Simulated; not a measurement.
Program: an electronic-structure code.

Input file:

```yaml
crystal:
  lattice:
    - [6.450894, 0.0, 0.0]
    - [0.0, 6.450894, 0.0]
    - [0.0, 0.0, 9.2566]
  atoms:
    - { symbol: Rb, position: [0.02753047, 0.51184372, 0.25420806] }
    - { symbol: Rb, position: [0.4905263, -0.05062342, 0.20939017] }
    - { symbol: Rb, position: [-0.02545479, 0.02483373, 0.51027288] }
    - { symbol: Ru, position: [-0.03068887, 0.00699551, 0.00433188] }
    - { symbol: F, position: [-0.01274514, 0.04759507, 0.22513158] }
    - { symbol: F, position: [0.38801489, 0.74527802, 0.49550877] }
    - { symbol: F, position: [0.14984394, 0.25642022, 0.00026003] }
    - { symbol: F, position: [0.27182617, 0.33627341, 0.50369781] }
    - { symbol: F, position: [-0.08534048, 0.02696767, 0.78498657] }
    - { symbol: Rb, position: [0.51218917, -0.03995296, 0.75359822] }
    - { symbol: Rb, position: [-0.01652271, 0.56505331, 0.78894956] }
    - { symbol: Rb, position: [0.46935537, 0.48107216, -0.00219815] }
    - { symbol: Ru, position: [0.54251671, 0.48728055, 0.48870579] }
    - { symbol: F, position: [0.24969291, 0.84406194, -0.04651128] }
    - { symbol: F, position: [0.56699539, 0.50042347, 0.70806637] }
    - { symbol: F, position: [0.72457159, 0.18934115, 0.02393589] }
    - { symbol: F, position: [0.83889939, 0.55177032, 0.48335953] }
    - { symbol: F, position: [0.78686398, 0.75723202, 0.0221276] }
    - { symbol: F, position: [0.53220881, 0.52694032, 0.27250163] }
total_charge: 1
basis:
  ecutwfc: 420.0
kpoints:
  mp_grid: { grid: [2, 2, 1] }
hamiltonian:
  xc: pbe
scf:
  occupations: { method: fermi_dirac, width: 0.05 }
  lower_state_search: "off"
  max_iter: 62
md:
  timestep: -0.5
  n_steps: 25
  ensemble: nvt_langevin
  temperature: 1920.0
  initial_velocities: maxwell_boltzmann
  seed: 758420
  friction: 0.05
```

Command:

```bash
$ dft run input.yaml --threads 1 --pin off --max-ram 3072MiB --backend cpu --events-out ev --progress --plain --runs-dir out
```

**Question.** What does the program answer?

**Answer.** The input was rejected before any iteration.

```
Error: invalid value for `md.timestep`: must be finite and > 0; got -0.5 fs
```

Time and hardware: the PBE dynamics run behind this (19 atoms in its input) lasted 0.02 s of wall time on one thread of Arm Neoverse V2. The host was shared with other jobs. The program was a development build.
